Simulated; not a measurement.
# HfS2(001) (P-3m1 bulk, slab 9 Å thick) with one Ta in place of Hf in a 2 × 2 cell: simulated STM

Aim: relax HfS2(001) (P-3m1 bulk, slab 9 Å thick) with one Ta in place of Hf in a 2 × 2 cell, then simulate its STM images at several biases.

Program: an electronic-structure code. Level of theory: DFT PBE+D3(BJ), scalar-relativistic, plane waves, PAW. These are calculated values, not measurements.

### Step 1. The system as given

Symmetry: P3m1, No. 156, trigonal system. The conventional cell has a = 7.279 Å, b = 7.279 Å, c = 26.914 Å, α = 90.00°, β = 90.00°, γ = 120.00°. Around S (site symmetry m) lie 3 Hf at 2.54 Å. S (site symmetry 3m) has 3 Hf at 2.54 Å as nearest neighbours. Hf (site symmetry 3m) is surrounded by 6 S at 2.54 Å. Hf (site symmetry m) has 6 S at 2.54 Å as nearest neighbours. Around S (site symmetry m) lie 2 Hf at 2.54 Å and 1 Ta at 2.54 Å. Only part of the 12 independent sites is listed.

As a file:

```xyz
24
Lattice="7.2793 0.0000 0.0000 -3.6397 6.3041 0.0000 0.0000 0.0000 26.9144" Properties=species:S:1:pos:R:3 pbc="T T T"
S     1.8198    1.0507    9.0000
S     0.0000    4.2027    9.0000
S     5.4595    1.0507    9.0000
S     3.6397    4.2027    9.0000
Hf    0.0000    0.0000   10.4294
Hf   -1.8198    3.1520   10.4294
Hf    3.6397    0.0000   10.4294
Hf    1.8198    3.1520   10.4294
S     0.0000    2.1014   11.8588
S    -1.8198    5.2534   11.8588
S     3.6397    2.1014   11.8588
S     1.8198    5.2534   11.8588
S     1.8198    1.0507   15.0556
S     0.0000    4.2027   15.0556
S     5.4595    1.0507   15.0556
S     3.6397    4.2027   15.0556
Ta    0.0000    0.0000   16.4850
Hf   -1.8198    3.1520   16.4850
Hf    3.6397    0.0000   16.4850
Hf    1.8198    3.1520   16.4850
S     0.0000    2.1014   17.9144
S    -1.8198    5.2534   17.9144
S     3.6397    2.1014   17.9144
S     1.8198    5.2534   17.9144
```

Slab cut from the bulk at the bulk's listed lattice constants, lower half held.

### Step 2. Relaxing the atoms

The input, input.yaml:

```yaml
crystal:
  lattice:
    - [7.27932836, 0.0, 0.0]
    - [-3.63966418, 6.30408328, 0.0]
    - [0.0, 0.0, 26.914368877]
  atoms:
    - { symbol: S, position: [0.333333335, 0.16666667, 0.3343938712] }
    - { symbol: S, position: [0.333333335, 0.66666667, 0.3343938712] }
    - { symbol: S, position: [0.833333335, 0.16666667, 0.3343938712] }
    - { symbol: S, position: [0.833333335, 0.66666667, 0.3343938712] }
    - { symbol: Hf, position: [0.0, 0.0, 0.3875031708] }
    - { symbol: Hf, position: [0.0, 0.5, 0.3875031708] }
    - { symbol: Hf, position: [0.5, 0.0, 0.3875031708] }
    - { symbol: Hf, position: [0.5, 0.5, 0.3875031708] }
    - { symbol: S, position: [0.166666665, 0.33333333, 0.4406124604] }
    - { symbol: S, position: [0.166666665, 0.83333333, 0.4406124604] }
    - { symbol: S, position: [0.666666665, 0.33333333, 0.4406124604] }
    - { symbol: S, position: [0.666666665, 0.83333333, 0.4406124604] }
    - { symbol: S, position: [0.333333335, 0.16666667, 0.5593875396] }
    - { symbol: S, position: [0.333333335, 0.66666667, 0.5593875396] }
    - { symbol: S, position: [0.833333335, 0.16666667, 0.5593875396] }
    - { symbol: S, position: [0.833333335, 0.66666667, 0.5593875396] }
    - { symbol: Ta, position: [0.0, 0.0, 0.6124968292], spin: 1.0 }
    - { symbol: Hf, position: [0.0, 0.5, 0.6124968292] }
    - { symbol: Hf, position: [0.5, 0.0, 0.6124968292] }
    - { symbol: Hf, position: [0.5, 0.5, 0.6124968292] }
    - { symbol: S, position: [0.166666665, 0.33333333, 0.6656061288] }
    - { symbol: S, position: [0.166666665, 0.83333333, 0.6656061288] }
    - { symbol: S, position: [0.666666665, 0.33333333, 0.6656061288] }
    - { symbol: S, position: [0.666666665, 0.83333333, 0.6656061288] }
basis:
  ecutwfc: 420.0
  fft_grid_basis: typed
kpoints:
  mp_grid: { grid: [6, 6, 1] }
hamiltonian:
  xc: pbe
  dispersion: d3bj
  pseudopotentials: { kind: paw }
scf:
  occupations: { method: gaussian, width: 0.05 }
output:
  forces: true
  eigenvalues: true
  populations: true
efield:
  axis: 3
  dipole_correction: true
  ramp_width: 0.04
magnetization:
  spin_polarized: true
relax:
  adjacent_minimum: "off"
  f_tol: 0.04
  max_steps: 40
  constraints: [{ sites: [0, 1, 2, 3, 4, 5, 6, 7, 8, 9, 10, 11] }]
```

On the command line:

```console
$ dft run input.yaml --threads 4 --pin off --max-ram 8847MiB --backend cpu --events-out ev --progress --plain --runs-dir out
```

Standard output:

```text
Warning: RAYON_NUM_THREADS=4 ignored (pool sized by the plan → 4); use --threads N
Engine: dft, x86_64-unknown-linux-gnu
Pseudopotentials: kind: paw
Pseudopotential: S, paw, valence charge 6, recommended cutoff 420 eV (normal), S.paw
Pseudopotential: Hf, paw, valence charge 26, recommended cutoff 420 eV (normal), Hf.paw
Pseudopotential: Ta, paw, valence charge 13, recommended cutoff 420 eV (normal), Ta.paw
Functional definition: PBE
  parameter kappa = 0.804
  parameter beta = 0.06672455060314922
  exchange = pbe_x(kappa = kappa, mu = beta*pi^2/3)
  correlation = pbe_c(beta = beta)
Crystal: 24 atoms, lattice volume = 1235.087 Å³
Basis set: ecut = 420 eV, 24101 PW (Γ), exchange–correlation on 100×100×360 points (8 copies of the dense FFT grid, shifted against one another)
Bands: 176, of which v1, the nominal top of the filled ones, is band 146 counted from 1 (145 counted from 0)
Symmetry: 6 space group operations
k-points: 7 of 36 (time reversal used)
Non-local potential: S, projectors of the file, l = 0: 2, l = 1: 2, l = 2: 2
Non-local potential: Hf, projectors of the file, l = 0: 3, l = 1: 2, l = 2: 2, l = 3: 3
Non-local potential: Ta, projectors of the file, l = 0: 3, l = 1: 2, l = 2: 2, l = 3: 1
PAW form: soft (Blöchl's): semilocal exchange-correlation on the pseudo side does not see the compensation charge
PAW one-centre angular grid: S, 110 points (default); XC on 64 Gauss nodes
PAW one-centre angular grid: Hf, 590 points (default); XC on 64 Gauss nodes
PAW one-centre angular grid: Ta, 590 points (default); XC on 64 Gauss nodes
Starting moments: Σ|m| = 1 μB on 1 of 24 sites
Initial wavefunctions: pseudopotential atomic-orbital guess
Functional: x = pbe(κ = 0.804, μ = 0.2195149727645171), c = pbe(β = 0.06672455060314922)
SCF iter   1: F=—  HF=-134463.599551 eV  |F-HF|=—  |Δ(HF+E_count)|=         —  Δρ=1.76e-2 (↑1.76e-2 ↓1.74e-2)  dr2=2.40e1  dr2_m=2.57e-2  M=0.959 μB ∫|m|=1.043 μB  β_m=1.00  ethr=3.10e-3  p=-0.000 e·Å  D=-1.53e-8 V/Å  ΔV_dip=0.00 eV  dr2_dipole=4.52e-5  V_vac-E_F(+/−)=5.80/5.80 eV  ⟨swp⟩=6.2  Hψ=9741  notcnv=0  defer=68
Mixer restart at iter 1: flushing history
efield: sawtooth ramp at fractional position 0.9800 (placed from the atoms, in the widest stretch of the axis that holds none; the zero of the levels goes with the place), width 0.0400; the density the first Hamiltonian is built on has a dipole p = -0.000 e·Å; the dipole correction subtracts the counter field D = -1.53e-8 V/Å, which shifts the + side's vacuum level by +0.00 eV against the − side's; the planar-averaged density in the ramp window peaks in size at 5.5e-7 e/Å³
preconditioner: auto → Resta (q_TF=auto, 2.144 Å⁻¹)  ε∞=3.0  [insulator: Δε(μ)=0.053 eV  Ē_g=11.176 eV  σ=0.050 eV  W_gap=0.53  n_scr=228 (ndim 8)  ℏωp=15.9 eV  f_vac=0.549  D(μ)=5.35/eV (n_scr^D=6)  ε∞_Penn≈3.0  vacuum switching on, ρ_ref=9.1e-3 e/Å³]
spin=Collinear: Resta preconditioning applied to the charge; magnetization (m = ρ↑ − ρ↓) channel mixes plain (no charge-response kernel on spin).
SCF iter   2: F=—  HF=-134458.500486 eV  |F-HF|=—  |Δ(HF+E_count)|=    5.10e0  Δρ=1.04e-2 (↑1.03e-2 ↓1.04e-2)  dr2=7.03e0  dr2_m=5.24e-4  M=0.921 μB ∫|m|=1.043 μB  β_m=0.46  ethr=3.10e-3  p=0.002 e·Å  D=2.50e-4 V/Å  ΔV_dip=-0.01 eV  dr2_dipole=6.39e-5  V_vac-E_F(+/−)=5.80/5.81 eV  ⟨swp⟩=3.0  Hψ=3714  notcnv=0  defer=322
preconditioner: auto → LDOS  [metal: Δε(μ)=0.032 eV  Ē_g=11.307 eV  σ=0.050 eV  W_gap=0.34  n_scr=228 (ndim 8)  ℏωp=15.9 eV  f_vac=0.550  D(μ)=6.57/eV (n_scr^D=8)]
spin=Collinear: LDOS preconditioning applied to the charge; magnetization (m = ρ↑ − ρ↓) channel mixes plain (no charge-response kernel on spin).
density mixer auto → msr1: a metal under ldos (density of states about μ 0.32 of a free-electron gas's, 228 screened modes)
SCF iter   3: F=—  HF=-134456.785646 eV  |F-HF|=—  |Δ(HF+E_count)|=    1.71e0  Δρ=3.29e-3 (↑3.29e-3 ↓3.28e-3)  dr2=5.53e-1  dr2_m=3.93e-3  M=0.793 μB ∫|m|=0.964 μB  β_m=0.47  ethr=2.42e-3  p=-0.065 e·Å  D=-9.54e-3 V/Å  ΔV_dip=0.26 eV  dr2_dipole=8.28e-3  V_vac-E_F(+/−)=5.41/5.15 eV  ⟨swp⟩=2.9  Hψ=4168  notcnv=0  defer=321
SCF iter   4: F=—  HF=-134456.826515 eV  |F-HF|=—  |Δ(HF+E_count)|=   4.09e-2  Δρ=1.92e-3 (↑1.92e-3 ↓1.90e-3)  dr2=3.08e-1  dr2_m=2.10e-3  M=0.724 μB ∫|m|=0.887 μB  β_m=0.46  ethr=1.90e-4  p=0.068 e·Å  D=9.98e-3 V/Å  ΔV_dip=-0.27 eV  dr2_dipole=2.56e-2  V_vac-E_F(+/−)=5.34/5.60 eV  ⟨swp⟩=3.3  Hψ=4309  notcnv=0  defer=321
SCF iter   5: F=—  HF=-134456.837989 eV  |F-HF|=—  |Δ(HF+E_count)|=   1.15e-2  Δρ=1.18e-3 (↑1.18e-3 ↓1.12e-3)  dr2=1.95e-1  dr2_m=1.24e-3  M=0.651 μB ∫|m|=0.808 μB  β_m=0.40  ethr=1.06e-4  p=-0.039 e·Å  D=-5.66e-3 V/Å  ΔV_dip=0.15 eV  dr2_dipole=2.35e-2  V_vac-E_F(+/−)=5.29/5.14 eV  ⟨swp⟩=3.1  Hψ=3481  notcnv=0  defer=319
SCF iter   6: F=—  HF=-134456.836506 eV  |F-HF|=—  |Δ(HF+E_count)|=         —  Δρ=1.18e-3 (↑1.18e-3 ↓8.79e-4)  dr2=2.10e-2  dr2_m=8.62e-3  M=0.384 μB ∫|m|=0.533 μB  β_m=0.40  ethr=6.71e-5  p=-0.006 e·Å  D=-9.51e-4 V/Å  ΔV_dip=0.03 eV  dr2_dipole=8.47e-4  V_vac-E_F(+/−)=5.25/5.23 eV  ⟨swp⟩=2.0  Hψ=3159  notcnv=0  defer=319
SCF iter   7: F=—  HF=-134456.840622 eV  |F-HF|=—  |Δ(HF+E_count)|=   4.12e-3  Δρ=9.74e-4 (↑9.74e-4 ↓7.76e-4)  dr2=5.94e-3  dr2_m=7.72e-3  M=0.267 μB ∫|m|=0.402 μB  β_m=0.70  ethr=7.23e-6  p=0.005 e·Å  D=7.29e-4 V/Å  ΔV_dip=-0.02 eV  dr2_dipole=3.76e-6  V_vac-E_F(+/−)=5.23/5.25 eV  ⟨swp⟩=2.0  Hψ=3901  notcnv=0  defer=319
SCF iter   8: F=—  HF=-134456.852120 eV  |F-HF|=—  |Δ(HF+E_count)|=   1.15e-2  Δρ=5.02e-4 (↑4.47e-4 ↓5.02e-4)  dr2=6.60e-3  dr2_m=2.20e-3  M=0.042 μB ∫|m|=0.117 μB  β_m=0.72  ethr=2.04e-6  p=-0.001 e·Å  D=-1.37e-4 V/Å  ΔV_dip=0.00 eV  dr2_dipole=5.39e-4  V_vac-E_F(+/−)=5.22/5.21 eV  ⟨swp⟩=2.8  Hψ=4784  notcnv=0  defer=319
SCF iter   9: F=—  HF=-134456.853281 eV  |F-HF|=—  |Δ(HF+E_count)|=   1.16e-3  Δρ=1.94e-4 (↑1.72e-4 ↓1.94e-4)  dr2=2.16e-3  dr2_m=2.56e-4  M=-0.005 μB ∫|m|=0.014 μB  β_m=0.59  ethr=2.04e-6  p=0.001 e·Å  D=1.60e-4 V/Å  ΔV_dip=-0.00 eV  dr2_dipole=3.65e-5  V_vac-E_F(+/−)=5.22/5.23 eV  ⟨swp⟩=2.5  Hψ=4848  notcnv=0  defer=310
SCF iter  10: F=—  HF=-134456.852888 eV  |F-HF|=—  |Δ(HF+E_count)|=   3.94e-4  Δρ=1.05e-4 (↑1.05e-4 ↓1.04e-4)  dr2=9.11e-5  dr2_m=1.14e-4  M=-0.003 μB ∫|m|=0.010 μB  β_m=0.58  ethr=7.43e-7  p=0.004 e·Å  D=5.37e-4 V/Å  ΔV_dip=-0.01 eV  dr2_dipole=6.20e-6  V_vac-E_F(+/−)=5.21/5.23 eV  ⟨swp⟩=2.2  Hψ=3840  notcnv=0  defer=305
SCF iter  11: F=—  HF=-134456.852901 eV  |F-HF|=—  |Δ(HF+E_count)|=   1.34e-5  Δρ=3.56e-5 (↑3.56e-5 ↓2.96e-5)  dr2=1.33e-5  dr2_m=1.08e-5  M=0.001 μB ∫|m|=0.008 μB  β_m=0.69  ethr=3.13e-8  p=0.005 e·Å  D=6.69e-4 V/Å  ΔV_dip=-0.02 eV  dr2_dipole=1.83e-6  V_vac-E_F(+/−)=5.21/5.23 eV  ⟨swp⟩=2.9  Hψ=5174  notcnv=0  defer=305
SCF iter  12: F=—  HF=-134456.852919 eV  |F-HF|=—  |Δ(HF+E_count)|=   1.79e-5  Δρ=1.77e-5 (↑1.62e-5 ↓1.77e-5)  dr2=8.91e-6  dr2_m=2.70e-6  M=0.001 μB ∫|m|=0.005 μB  β_m=0.67  ethr=4.57e-9  p=0.005 e·Å  D=6.73e-4 V/Å  ΔV_dip=-0.02 eV  dr2_dipole=1.95e-6  V_vac-E_F(+/−)=5.21/5.23 eV  ⟨swp⟩=2.4  Hψ=4453  notcnv=0  defer=305
SCF iter  13: F=—  HF=-134456.852922 eV  |F-HF|=—  |Δ(HF+E_count)|=   3.02e-6  Δρ=4.34e-6 (↑4.10e-6 ↓4.34e-6)  dr2=1.27e-6  dr2_m=1.38e-7  M=0.000 μB ∫|m|=0.001 μB  β_m=0.64  ethr=3.06e-9  p=0.005 e·Å  D=7.60e-4 V/Å  ΔV_dip=-0.02 eV  dr2_dipole=1.03e-7  V_vac-E_F(+/−)=5.21/5.23 eV  ⟨swp⟩=2.2  Hψ=4565  notcnv=0  defer=305
SCF iter  14: F=-134456.852922 eV  HF=-134456.852922 eV  |F-HF|=2.52e-7  |Δ(HF+E_count)|=   9.06e-8  Δρ=2.81e-6 (↑1.76e-6 ↓2.81e-6)  dr2=3.16e-7  dr2_m=4.84e-8  M=-0.000 μB ∫|m|=0.001 μB  ethr=4.35e-10  p=0.005 e·Å  D=7.61e-4 V/Å  ΔV_dip=-0.02 eV  dr2_dipole=1.20e-7  V_vac-E_F(+/−)=5.21/5.23 eV  ⟨swp⟩=12.1  Hψ=11404  notcnv=0
WARN: the starting moments were not kept: the SCF closed with an absolute magnetisation of 7.5e-4 μB, where they sum to 1 μB in size (1 site). That is at most 0.1 of that sum. Measured as dr2_m measures the in/out step, that magnetisation stands 3.2e-8 eV from none, at or under the dr2_threshold of 4.0e-5 eV: it is no larger than a step whose dr2_m would equal this threshold. The system may hold no moment; this SCF shows only that its start led to no more than that. To try another start: raise the starting moments (crystal.atoms[].spin, magnetization.per_species, magnetization.initial_magnetization, or on a non-collinear deck that types none of these the spinor_matrix: blocks that start its atoms; where the total moment is fixed, keep their sum and leave initial_magnetization as it is; typed ones take the place of any that the run laid by itself, positive ones on a crystal's lanthanoids without a Hubbard term where scf.initial_density.shell_occupations: [] is typed) or, if the notice of its spin-set hold's release reads "site moments contracting" or "site moments show no strong build", lengthen the hold (scf.mixing.spin_hold: { on: { confirm: 4 } }). Each may lead to a state that holds a moment. A second SCF, from the converged charge density, with the starting moments and any scf.initial_density.shell_occupations laid on it anew, would have followed, and was not run: the deck does not ask for one (magnetization.retry_lost_moments is false, the default). To let it run, set magnetization.retry_lost_moments: true and run the deck again, where that key's refused combinations let it; where memory then withholds it, that run's warning says so.
SCF 1 converged in 14 iterations: F = -134456.852922 eV  dr2 = 3.16e-7
relax step   1: F+E_penalty+E_count = -134456.85292172 eV  Δ(F+E_penalty+E_count) = +0.000e0 eV  max|allowed force component| = 6.251e-1 eV/Å  Δτ_max = 0.0000 Å  (14 SCF iters, dr2 threshold 4.00e-5 eV, accepted)
[... 24 lines left out ...]
relax step   2: F+E_penalty+E_count = -134456.93062673 eV  Δ(F+E_penalty+E_count) = -7.771e-2 eV  max|allowed force component| = 5.425e-1 eV/Å  Δτ_max = 0.1936 Å  (11 SCF iters, dr2 threshold 2.44e-5 eV, accepted)
[... 32 lines left out ...]
relax step   4: F+E_penalty+E_count = -134457.04122482 eV  Δ(F+E_penalty+E_count) = -3.537e-4 eV  max|allowed force component| = 2.644e-2 eV/Å  Δτ_max = 0.0080 Å  (8 SCF iters, accepted)
SCF converged after 8 iterations
Stability not checked: this state was not tested for a lower state beside it, because the mixer in use, unlike msr1, does not test its closes by its own steps (another_mixer; see scf.mixing.algorithm and scf.lower_state_search)
Magnetization: -0.0000 μB (145.5000 up, 145.5000 down)
Absolute magnetization: 0.0000 μB (∫|ρ↑−ρ↓|, with the PAW one-centre terms)
Spin contamination: 0.0000 ħ² per cell (⟨S²⟩ above its minimum at these occupations)
Per-site moments (μB) at R_I (Å): [(-1.97003841479332e-9, 1.0483435869295916), (-2.5090564656886646e-9, 1.0483435869295916), (-1.9700383510267018e-9, 1.0483435869295918), (-1.9700383604375187e-9, 1.0483435869295918), (1.0846605422717397e-9, 1.0483435244866706), (8.247986391681356e-10, 1.0483435244866708), (8.247985960673959e-10, 1.0483435244866706), (8.247985251868177e-10, 1.0483435244866706), (1.1425649892535296e-9, 1.0483435244866706), (1.1425648243615035e-9, 1.048343524486671), (-3.2437174579916644e-10, 1.0483435244866706), (1.1425648155256556e-9, 1.048343524486671), (2.3183890432397905e-7, 1.0296390181213875), (-4.246459417003777e-9, 1.0513784986178791), (2.3183890435210518e-7, 1.0296390181213875), (2.3183890437503735e-7, 1.0296390181213881), (-1.0056220151772229e-7, 1.0296390181213875), (1.0028486642350384e-8, 1.0513784986178791), (1.0028486494722034e-8, 1.0513784986178798), (1.0028486672527517e-8, 1.0513784986178791), (-2.32307061863927e-7, 1.0318954254517239), (-2.3230706192240961e-7, 1.0318954254517239), (-7.407859075914687e-9, 1.052494011272563), (-2.3230706196482214e-7, 1.031895425451724)]
Free energy (F): -134457.041225 eV
Harris-Foulkes:  -134457.041225 eV  (|F-HF|=5.50e-9)
Internal energy: -134457.037303 eV  (E = F + TS)
E sigma→0 (E₀):  -134457.039264 eV
Entropy (-TS):   -0.003921 eV (-0.163 meV/atom)
Fermi energy:    1.377064 eV
Dipole field:    D = -0.000117 V/Å  (p = -0.000799 e·Å, saw-weighted, corrected)
Work function:   Φ+ = 5.1837 eV   Φ− = 5.1806 eV
Levels:          The Fermi level and band energies are counted from a zero that moves with the ramp; work functions are not
--- Per-component energies (eV) ---
  E_band       = -4208.329872
  E_kinetic    = 5013.680167
  E_local      = -336921.595803  (includes V_loc(G=0)·N_el)
  E_nonlocal   = -8238.524998
  E_hartree    = 164806.993925
  E_xc         = -3868.941055
  E_vxc        = -3461.118606  (∫ρ·V_xc dr)
  E_paw        = -66487.815077  (= ΣΔE_a)
  E_vpaw       = 9785.248933  (= ΣTr[D̂ρ^β])
  E_aug_tail   = 0.000162  (compensation charges beyond the density's cutoff)
  E_efield     = 0.000000  (sawtooth field / dipole correction)
  E_vefield    = -0.009795  (∫n·V_field dr)
  E_ewald      = 111245.915584
  E_disp       = -6.750209  (pairwise vdW)
  E_smearing   = -0.003921  (= −TS)
  E_closure    = -0.000000  (closes the sum)
  Σ components = -134457.041225   (vs F -134457.041225, Δ=0.00e0)
--- Forces (eV/Å), atoms counted from 1 ---
  atom   1  S      0.00288765     0.00166719    -0.18402645
  atom   2  S     -0.00000000    -0.00000000    -0.18085835
  atom   3  S     -0.00288765     0.00166719    -0.18402645
  atom   4  S     -0.00000000    -0.00333438    -0.18402645
  atom   5  Hf     0.00000000     0.00000000     0.02434316
  atom   6  Hf     0.00622505     0.00359403     0.02032344
  atom   7  Hf     0.00000000    -0.00718807     0.02032344
  atom   8  Hf    -0.00622505     0.00359403     0.02032344
  atom   9  S      0.00000000    -0.00332945     0.15456151
  atom  10  S     -0.00288339     0.00166473     0.15456151
  atom  11  S      0.00000000     0.00000000     0.18394914
  atom  12  S      0.00288339     0.00166473     0.15456151
  atom  13  S     -0.00685968    -0.00396044    -0.00017428
  atom  14  S      0.00000000    -0.00000000     0.00524390
  atom  15  S      0.00685968    -0.00396044    -0.00017428
  atom  16  S      0.00000000     0.00792087    -0.00017428
  atom  17  Ta    -0.00000000    -0.00000000    -0.02643613
  atom  18  Hf     0.00468291     0.00270368     0.00509105
  atom  19  Hf     0.00000000    -0.00540736     0.00509105
  atom  20  Hf    -0.00468291     0.00270368     0.00509105
  atom  21  S     -0.00000000     0.00569695     0.00325563
  atom  22  S      0.00493371    -0.00284848     0.00325563
  atom  23  S     -0.00000000     0.00000000    -0.00333325
  atom  24  S     -0.00493371    -0.00284848     0.00325563
  max |Σ_I F_I| component: 1.16e-6 eV/Å
--- Band table (eV; the first three rows and the last of 14) ---
[... 4 lines left out ...]
--- Relaxed structure (4 steps of the walk, 4 accepted, 0 SCFs on fresh bases) ---
  F+E_penalty+E_count = -134457.04122482 eV   max|allowed force component| = 2.644e-2 eV/Å
  atoms:
    - { symbol: S, position: [0.3333333333333333, 0.1666666666666666, 0.33439387119999997] }
    - { symbol: S, position: [0.3333333333333332, 0.6666666666666664, 0.33439387119999997] }
    - { symbol: S, position: [0.8333333333333331, 0.1666666666666666, 0.33439387119999997] }
    - { symbol: S, position: [0.8333333333333331, 0.6666666666666664, 0.33439387119999997] }
    - { symbol: Hf, position: [0.0, 0.0, 0.38750317079999996] }
    - { symbol: Hf, position: [-2.7755575615628914e-17, 0.4999999999999999, 0.38750317079999996] }
    - { symbol: Hf, position: [0.49999999999999994, 0.0, 0.38750317079999996] }
    - { symbol: Hf, position: [0.4999999999999999, 0.4999999999999999, 0.38750317079999996] }
    - { symbol: S, position: [0.1666666666666666, 0.3333333333333332, 0.44061246039999996] }
    - { symbol: S, position: [0.1666666666666666, 0.8333333333333331, 0.44061246039999996] }
    - { symbol: S, position: [0.6666666666666664, 0.3333333333333332, 0.44061246039999996] }
    - { symbol: S, position: [0.6666666666666665, 0.8333333333333331, 0.44061246039999996] }
    - { symbol: S, position: [0.32471515482865615, 0.162357577414328, 0.5473723219429592] }
    - { symbol: S, position: [0.3333333333333332, 0.6666666666666664, 0.5470653297026231] }
    - { symbol: S, position: [0.8376424225856717, 0.162357577414328, 0.5473723219429592] }
    - { symbol: S, position: [0.8376424225856718, 0.6752848451713436, 0.5473723219429592] }
    - { symbol: Ta, position: [-4.2512268696551e-18, -1.9046281810607456e-18, 0.6004420579884812] }
    - { symbol: Hf, position: [6.937142545604402e-5, 0.5000346857127279, 0.6006828158543603] }
    - { symbol: Hf, position: [0.4999653142872719, -6.937142545604044e-5, 0.6006828158543603] }
    - { symbol: Hf, position: [0.49996531428727187, 0.5000346857127279, 0.6006828158543603] }
    - { symbol: S, position: [0.16218720438224635, 0.3243744087644927, 0.6539796167717553] }
    - { symbol: S, position: [0.16218720438224637, 0.8378127956177536, 0.6539796167717553] }
    - { symbol: S, position: [0.6666666666666664, 0.3333333333333332, 0.6544303811065578] }
    - { symbol: S, position: [0.6756255912355071, 0.8378127956177536, 0.6539796167717553] }
--- Löwdin populations: 24 sites ---
  site symbol       q [e]    m [muB]
     0      S      6.3095    -0.0000
     1      S      6.3091    -0.0000
     2      S      6.3095    -0.0000
     3      S      6.3095    -0.0000
     4     Hf     25.2316     0.0000
     5     Hf     25.2314     0.0000
     6     Hf     25.2314     0.0000
     7     Hf     25.2314     0.0000
     8      S      6.3142     0.0000
     9      S      6.3142     0.0000
    10      S      6.3184    -0.0000
    11      S      6.3142     0.0000
    12      S      6.3016     0.0000
    13      S      6.3193    -0.0000
    14      S      6.3016     0.0000
    15      S      6.3016     0.0000
    16     Ta     12.1732    -0.0000
    17     Hf     25.2541     0.0000
    18     Hf     25.2541     0.0000
    19     Hf     25.2541     0.0000
    20      S      6.2987    -0.0000
    21      S      6.2987    -0.0000
    22      S      6.3149    -0.0000
    23      S      6.2987    -0.0000
  spilling = 0.004142 (of n_electrons = 291.000000)
```

Run time: 2.4 min. Hardware: 4 threads of AMD EPYC 9R45 (Zen 5), shared host; peak memory 5.2 GiB.

Relaxation path:

| step | E - E(step 1) (eV/cell) | largest force component (eV/Å) |
| --- | --- | --- |
| 1 | 0.0000 | 0.6251 |
| 2 | -0.0777 | 0.5425 |
| 3 | -0.1879 | 0.0476 |
| 4 | -0.1883 | 0.0264 |

Step 1 is the start.

The cell repeats along c, and a dipole correction in the vacuum removes the field between the copies.

Atoms 1, 2, 3, 4, 5, 6, 7, 8, 9, 10, 11, 12 (counted from 1; the input counts from 0) are held at their places.

From the log: work function 5.18 eV.

[end of part 1 of 2]
